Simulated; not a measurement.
# AlH3S3: a short trajectory

What does AlH3S3 do in its first 15 fs with a Nosé-Hoover thermostat, with the temperature set to 700 K?

Method: r2SCAN/def2-SVP; program: unnamed code, Gaussian basis.

**1. The relaxed structure**

An earlier PBE0-D4 in a triple-zeta def2 set relaxation fixed the geometry.

7 atoms, charge 0, spin multiplicity 1.

Atoms are counted from 1 here; the program's logs count them from 0.

Bond lengths: S1–Al2 2.177 Å, S1–H5 1.344 Å, Al2–S3 2.180 Å, Al2–S4 2.174 Å, S3–H6 1.344 Å, S4–H7 1.345 Å. Angles: Al2–S1–H5 93.5°, S1–Al2–S3 123.9°, S1–Al2–S4 117.0°, S3–Al2–S4 119.1°, Al2–S3–H6 93.9°, Al2–S4–H7 92.6°.

Coordinates:

```xyz
7
AlH3S3
S    -2.18751    0.34218   -0.00843
Al   -0.07487   -0.06252   -0.34507
S     1.44146    0.00812    1.21961
S     0.52332   -0.56308   -2.37450
H    -2.01649    0.59148    1.30112
H     0.56235    0.32682    2.18487
H     1.81305   -0.71099   -2.02319
```

**2. Dynamics**

The input, in.yaml:

```yaml
crystal:
  periodic: [false, false, false]
  atoms:
    - {symbol: S, position_ang: [-2.187513, 0.342182, -0.008431]}
    - {symbol: Al, position_ang: [-0.074874, -0.062525, -0.345069]}
    - {symbol: S, position_ang: [1.441460, 0.008118, 1.219609]}
    - {symbol: S, position_ang: [0.523320, -0.563085, -2.374498]}
    - {symbol: H, position_ang: [-2.016494, 0.591477, 1.301117]}
    - {symbol: H, position_ang: [0.562348, 0.326823, 2.184868]}
    - {symbol: H, position_ang: [1.813054, -0.710991, -2.023195]}
basis:
  gaussian: {orbitals: def2-SVP}
hamiltonian: {xc: {name: r2SCAN}}
md: {timestep: 0.5 fs, n_steps: 30, ensemble: nvt_nose_hoover, temperature: 700, initial_velocities: maxwell_boltzmann, seed: 525}
```

The run is started by

```sh
$ dft run in.yaml --threads 4 --pin off --events-out ev --progress --plain --max-ram 10444MiB
```

The log of the run:

```text
Functional definition: r2SCAN
  name "r2SCAN"
  cite "Furness, Kaplan, Ning, Perdew & Sun, J. Phys. Chem. Lett. 11, 8208 (2020) doi:10.1021/acs.jpclett.0c02405"
  cite "Furness, Kaplan, Ning, Perdew & Sun, J. Phys. Chem. Lett. 11, 9248 (2020) doi:10.1021/acs.jpclett.0c03077"
  parent r2scan
  parameter k0 = 0.174
  parameter k1 = 0.065
  parameter a1 = 4.9479
  exchange = r2scan_x(k0 = k0, k1 = k1, a1 = a1)
  correlation = r2scan_c
982 factors; their error is unknown
mean field evaluation 1: about -39139.4158 eV, gradient 2.2e1 eV
mean field evaluation 2: about -39139.0674 eV, gradient 2.4e1 eV
mean field evaluation 4: about -39140.7901 eV, gradient 5.9e-1 eV
mean field evaluation 8: about -39140.7162 eV, gradient 4.9e-2 eV
mean field evaluation 16: about -39140.7162 eV, gradient 1.2e-5 eV
mean field -39140.71616832 eV, -1438.3947886556 hartree, gradient 1.2e-5 eV, S^2 0.000000; 0 other end points of the search recorded, 0 dependent functions left out
the calculation of the forces begins
reference -39140.71617757 eV, -1438.3947889955 hartree; 32, 32 occupied and 55, 55 virtual orbitals, 982 factors
md step     0: t =     0.00 fs  T =   700.0 K  F+E_penalty+E_count = -39140.71616832 eV  E_kin = 0.452410 eV  conserved = -39140.26375833 eV  (26 SCF iters)
these checks for a lower state are left out or cut short: starts, cluster_reference, orbital_swaps, neighbouring_geometries, increment
982 factors; their error is unknown
mean field -39140.71641763 eV, -1438.3947978176 hartree, gradient 6.6e-5 eV, S^2 0.000000; 0 other end points of the search recorded, 0 dependent functions left out
the calculation of the forces begins
reference -39140.71642690 eV, -1438.3947981580 hartree; 32, 32 occupied and 55, 55 virtual orbitals, 982 factors
md step     1: t =     0.50 fs  T =   700.4 K  F+E_penalty+E_count = -39140.71641763 eV  E_kin = 0.452682 eV  conserved = -39140.26373607 eV  (26 SCF iters)
these checks for a lower state are left out or cut short: starts, cluster_reference, orbital_swaps, neighbouring_geometries, increment
982 factors; their error is unknown
mean field -39140.70930581 eV, -1438.3945364629 hartree, gradient 6.8e-5 eV, S^2 0.000000; 0 other end points of the search recorded, 0 dependent functions left out
the calculation of the forces begins
reference -39140.70931509 eV, -1438.3945368039 hartree; 32, 32 occupied and 55, 55 virtual orbitals, 982 factors
md step     2: t =     1.00 fs  T =   689.6 K  F+E_penalty+E_count = -39140.70930581 eV  E_kin = 0.445682 eV  conserved = -39140.26362337 eV  (26 SCF iters)
[... from here on, the SCF cycles and remarks between the steps are left out ...]
md step     3: t =     1.50 fs  T =   670.0 K  F+E_penalty+E_count = -39140.69649150 eV  E_kin = 0.433031 eV  conserved = -39140.26346077 eV  (26 SCF iters)
md step     4: t =     2.00 fs  T =   645.5 K  F+E_penalty+E_count = -39140.68048215 eV  E_kin = 0.417194 eV  conserved = -39140.26329011 eV  (26 SCF iters)
md step     5: t =     2.50 fs  T =   620.2 K  F+E_penalty+E_count = -39140.66397817 eV  E_kin = 0.400838 eV  conserved = -39140.26314475 eV  (26 SCF iters)
md step     6: t =     3.00 fs  T =   597.7 K  F+E_penalty+E_count = -39140.64933507 eV  E_kin = 0.386299 eV  conserved = -39140.26304569 eV  (26 SCF iters)
md step     7: t =     3.50 fs  T =   580.6 K  F+E_penalty+E_count = -39140.63820360 eV  E_kin = 0.375217 eV  conserved = -39140.26300390 eV  (27 SCF iters)
md step     8: t =     4.00 fs  T =   569.9 K  F+E_penalty+E_count = -39140.63133306 eV  E_kin = 0.368338 eV  conserved = -39140.26302251 eV  (26 SCF iters)
md step     9: t =     4.50 fs  T =   565.5 K  F+E_penalty+E_count = -39140.62850724 eV  E_kin = 0.365450 eV  conserved = -39140.26309830 eV  (26 SCF iters)
md step    10: t =     5.00 fs  T =   565.4 K  F+E_penalty+E_count = -39140.62859192 eV  E_kin = 0.365429 eV  conserved = -39140.26322173 eV  (26 SCF iters)
md step    11: t =     5.50 fs  T =   566.9 K  F+E_penalty+E_count = -39140.62969710 eV  E_kin = 0.366402 eV  conserved = -39140.26337464 eV  (26 SCF iters)
md step    12: t =     6.00 fs  T =   566.4 K  F+E_penalty+E_count = -39140.62947946 eV  E_kin = 0.366054 eV  conserved = -39140.26352904 eV  (26 SCF iters)
md step    13: t =     6.50 fs  T =   560.2 K  F+E_penalty+E_count = -39140.62559833 eV  E_kin = 0.362081 eV  conserved = -39140.26364830 eV  (26 SCF iters)
md step    14: t =     7.00 fs  T =   545.8 K  F+E_penalty+E_count = -39140.61629638 eV  E_kin = 0.352765 eV  conserved = -39140.26369341 eV  (26 SCF iters)
md step    15: t =     7.50 fs  T =   522.3 K  F+E_penalty+E_count = -39140.60099919 eV  E_kin = 0.337559 eV  conserved = -39140.26363595 eV  (26 SCF iters)
md step    16: t =     8.00 fs  T =   491.2 K  F+E_penalty+E_count = -39140.58073463 eV  E_kin = 0.317494 eV  conserved = -39140.26347283 eV  (26 SCF iters)
md step    17: t =     8.50 fs  T =   456.7 K  F+E_penalty+E_count = -39140.55813859 eV  E_kin = 0.295169 eV  conserved = -39140.26323953 eV  (26 SCF iters)
md step    18: t =     9.00 fs  T =   424.2 K  F+E_penalty+E_count = -39140.53687876 eV  E_kin = 0.274183 eV  conserved = -39140.26300661 eV  (26 SCF iters)
md step    19: t =     9.50 fs  T =   399.3 K  F+E_penalty+E_count = -39140.52055985 eV  E_kin = 0.258057 eV  conserved = -39140.26285618 eV  (27 SCF iters)
md step    20: t =    10.00 fs  T =   385.3 K  F+E_penalty+E_count = -39140.51146887 eV  E_kin = 0.249023 eV  conserved = -39140.26284633 eV  (26 SCF iters)
md step    21: t =    10.50 fs  T =   382.4 K  F+E_penalty+E_count = -39140.50969967 eV  E_kin = 0.247170 eV  conserved = -39140.26298119 eV  (27 SCF iters)
md step    22: t =    11.00 fs  T =   387.4 K  F+E_penalty+E_count = -39140.51309402 eV  E_kin = 0.250394 eV  conserved = -39140.26320775 eV  (26 SCF iters)
md step    23: t =    11.50 fs  T =   394.8 K  F+E_penalty+E_count = -39140.51804771 eV  E_kin = 0.255178 eV  conserved = -39140.26344132 eV  (28 SCF iters)
md step    24: t =    12.00 fs  T =   398.9 K  F+E_penalty+E_count = -39140.52080314 eV  E_kin = 0.257841 eV  conserved = -39140.26360421 eV  (28 SCF iters)
md step    25: t =    12.50 fs  T =   395.7 K  F+E_penalty+E_count = -39140.51865630 eV  E_kin = 0.255720 eV  conserved = -39140.26365378 eV  (28 SCF iters)
md step    26: t =    13.00 fs  T =   383.5 K  F+E_penalty+E_count = -39140.51064366 eV  E_kin = 0.247850 eV  conserved = -39140.26359072 eV  (28 SCF iters)
md step    27: t =    13.50 fs  T =   363.6 K  F+E_penalty+E_count = -39140.49757879 eV  E_kin = 0.235011 eV  conserved = -39140.26344727 eV  (28 SCF iters)
md step    28: t =    14.00 fs  T =   339.3 K  F+E_penalty+E_count = -39140.48158604 eV  E_kin = 0.219279 eV  conserved = -39140.26326867 eV  (28 SCF iters)
md step    29: t =    14.50 fs  T =   314.6 K  F+E_penalty+E_count = -39140.46540375 eV  E_kin = 0.203350 eV  conserved = -39140.26309815 eV  (28 SCF iters)
these checks for a lower state are left out or cut short: starts, cluster_reference, orbital_swaps, neighbouring_geometries, increment
982 factors; their error is unknown
mean field -39140.45170450 eV, -1438.3850697892 hartree, gradient 2.4e-5 eV, S^2 0.000000; 0 other end points of the search recorded, 0 dependent functions left out
the calculation of the forces begins
reference -39140.45171398 eV, -1438.3850701375 hartree; 32, 32 occupied and 55, 55 virtual orbitals, 982 factors
982 factors; their error is unknown
mean field -39140.45170450 eV, -1438.3850697892 hartree, gradient 2.3e-5 eV, S^2 0.000000; 1 other end points of the search recorded, 0 dependent functions left out
the calculation of the forces begins
reference -39140.45171398 eV, -1438.3850701375 hartree; 32, 32 occupied and 55, 55 virtual orbitals, 982 factors
md step    30: t =    15.00 fs  T =   293.8 K  F+E_penalty+E_count = -39140.45170450 eV  E_kin = 0.189863 eV  conserved = -39140.26296755 eV  (27 SCF iters)
Total energy: -39140.45171398 eV, -1438.3850701375 hartree
Atom 0 at    -2.149403     0.314919    -0.053430 Å, force    -1.583649     0.734328     1.077256 eV/Å
Atom 1 at    -0.105917    -0.020389    -0.368754 Å, force     1.503447    -0.203307     1.260118 eV/Å
Atom 2 at     1.475917    -0.016372     1.251783 Å, force    -0.906909     0.322055     0.121798 eV/Å
Atom 3 at     0.481174    -0.581137    -2.344385 Å, force     0.096542    -0.127459    -0.532984 eV/Å
Atom 4 at    -2.103079     0.843515     1.233957 Å, force     0.062940    -0.469840    -0.867588 eV/Å
Atom 5 at     0.703843     0.400330     2.334316 Å, force     0.416792    -0.263396    -0.878661 eV/Å
Atom 6 at     1.621520     0.055793    -2.021352 Å, force     0.410837     0.007618    -0.179940 eV/Å
Dipole moment:    -0.035592     0.262436     0.322161 e Å
```

It took 23 s on 4 threads of Intel Xeon 6975P-C, shared host; peak memory 0.4 GiB.

**3. The trajectory**

Every 2 steps, with energies from the start:

```tsv
time (fs)	T (K)	potential (meV)	conserved (meV)	S1–H5 (Å)
0.0	700	0.0	0.00	1.344
1.0	690	6.9	0.14	1.367
2.0	646	35.7	0.47	1.386
3.0	598	66.8	0.71	1.398
4.0	570	84.8	0.74	1.399
5.0	565	87.6	0.54	1.390
6.0	566	86.7	0.23	1.373
7.0	546	99.9	0.07	1.350
8.0	491	135.4	0.29	1.329
9.0	424	179.3	0.75	1.313
10.0	385	204.7	0.91	1.308
11.0	387	203.1	0.55	1.316
12.0	399	195.4	0.15	1.334
13.0	383	205.5	0.17	1.356
14.0	339	234.6	0.49	1.378
15.0	294	264.5	0.79	1.392
```

Positions (Å) and forces (eV/Å) at 15.0 fs:

```xyz
7

S    -2.149    0.315   -0.053   -1.584    0.734    1.077
Al   -0.106   -0.020   -0.369    1.503   -0.203    1.260
S     1.476   -0.016    1.252   -0.907    0.322    0.122
S     0.481   -0.581   -2.344    0.097   -0.127   -0.533
H    -2.103    0.844    1.234    0.063   -0.470   -0.868
H     0.704    0.400    2.334    0.417   -0.263   -0.879
H     1.622    0.056   -2.021    0.411    0.008   -0.180
```

**4. Outcome**

| quantity | value |
| --- | --- |
| length | 30 steps of 0.5 fs |
| temperature, first and last frame | 700, 294 K |
| temperature, second half | mean 396 K, from 294 to 522 K |
| swing of the potential | 265 meV |
| largest change of the conserved energy | 0.91 meV |
| range of S1–H5 | 1.308 to 1.400 Å |

**Reading.** From 700 K at the start the temperature swings between 294 and 700 K: with 7 atoms it has no steady value yet; starting near a minimum, about half of the kinetic energy flows into the potential. The conserved energy moves by 0.91 meV, 0.3 % of the potential's swing, so the step is short enough for this stretch. S1–H5 swings as far as any bond, by 0.09 Å; no bond breaks. A run of 15 fs gives no averages.
